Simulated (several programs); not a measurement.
**What each method gives for LaAlH6 (R-3m)**

An 8-atom cell of LaAlH6 (R-3m) from a materials database, relaxed with r2SCAN in the unnamed code, was computed with several methods. Space group R-3m (No. 166), trigonal; conventional cell a = 6.523 Å, c = 6.297 Å, 9.67 Å³ an atom. Around La lie 12 H at 2.44 Å; around Al lie 6 H at 1.72 Å; around H lie 1 Al at 1.72 Å and 2 La at 2.44 Å. The values are computed, spin-unpolarised, and not measurements.

```xyz
8
Lattice="3.2617 1.8832 2.0989 -3.2617 1.8832 2.0989 0.0000 -3.7663 2.0989" Properties=species:S:1:pos:R:3 pbc="T T T"
La    0.0000    0.0000    3.1484
Al    0.0000    0.0000    0.0000
H     2.1124    1.2196    3.1956
H    -2.1124    1.2196    3.1956
H     0.0000   -2.4392    3.1956
H    -2.1124   -1.2196    3.1012
H     2.1124   -1.2196    3.1012
H     0.0000    2.4392    3.1012
```

Gaps and times are for a single point on this cell; volume and bulk modulus come from each method's own relaxation or energy curve at fixed shape, which is too stiff where a cell has free coordinates or axes. Times are rough, from shared hosts (AMD EPYC 9R45 96-Core Processor; Arm Neoverse V1), and each method has its own mesh and cell size. A double dagger marks a value from a curve with shape and coordinates held. Gaps from k meshes are read at a limited set of points (mesh, symmetry points, PBE's band edges), so each method's own least gap may be somewhat smaller. Times of the plane-wave rungs are withheld (a dash), since they come from other jobs, hosts and meshes; the meshes of hybrids and Hartree-Fock don't converge their gaps to the digits shown. d marks a direct gap, i an indirect one (no mark: not told apart), a dash a value that wasn't computed or didn't pass its checks.

```csv
method,kind,gap (eV),own volume (Å³/atom),bulk modulus (GPa),atoms computed,processor time
"light PBE (260 eV, its own mesh)",light plane-wave,2.43 i,–,–,8,0.83 s
PBE,semilocal,2.49 i,9.72,75‡,8,–
PBE+SOC,semilocal,2.49 i,–,–,8,–
r2SCAN,semilocal,2.95 i,9.67,79‡,8,–
PBE0,hybrid,4.07 i,–,–,8,–
HSE06,hybrid,3.36 i,–,–,8,–
```

Against HSE06 (3.36 eV) the nearest gap at the points sampled is that of r2SCAN (-0.41 eV) and the farthest that of light PBE (260 eV, its own mesh) (-0.93 eV). HSE06 is only a yardstick of convenience, and nearness to it can be luck.

Runs without a result: GLLB-SC (GPAW) (single point).

Only the rows marked +SOC include spin-orbit coupling.
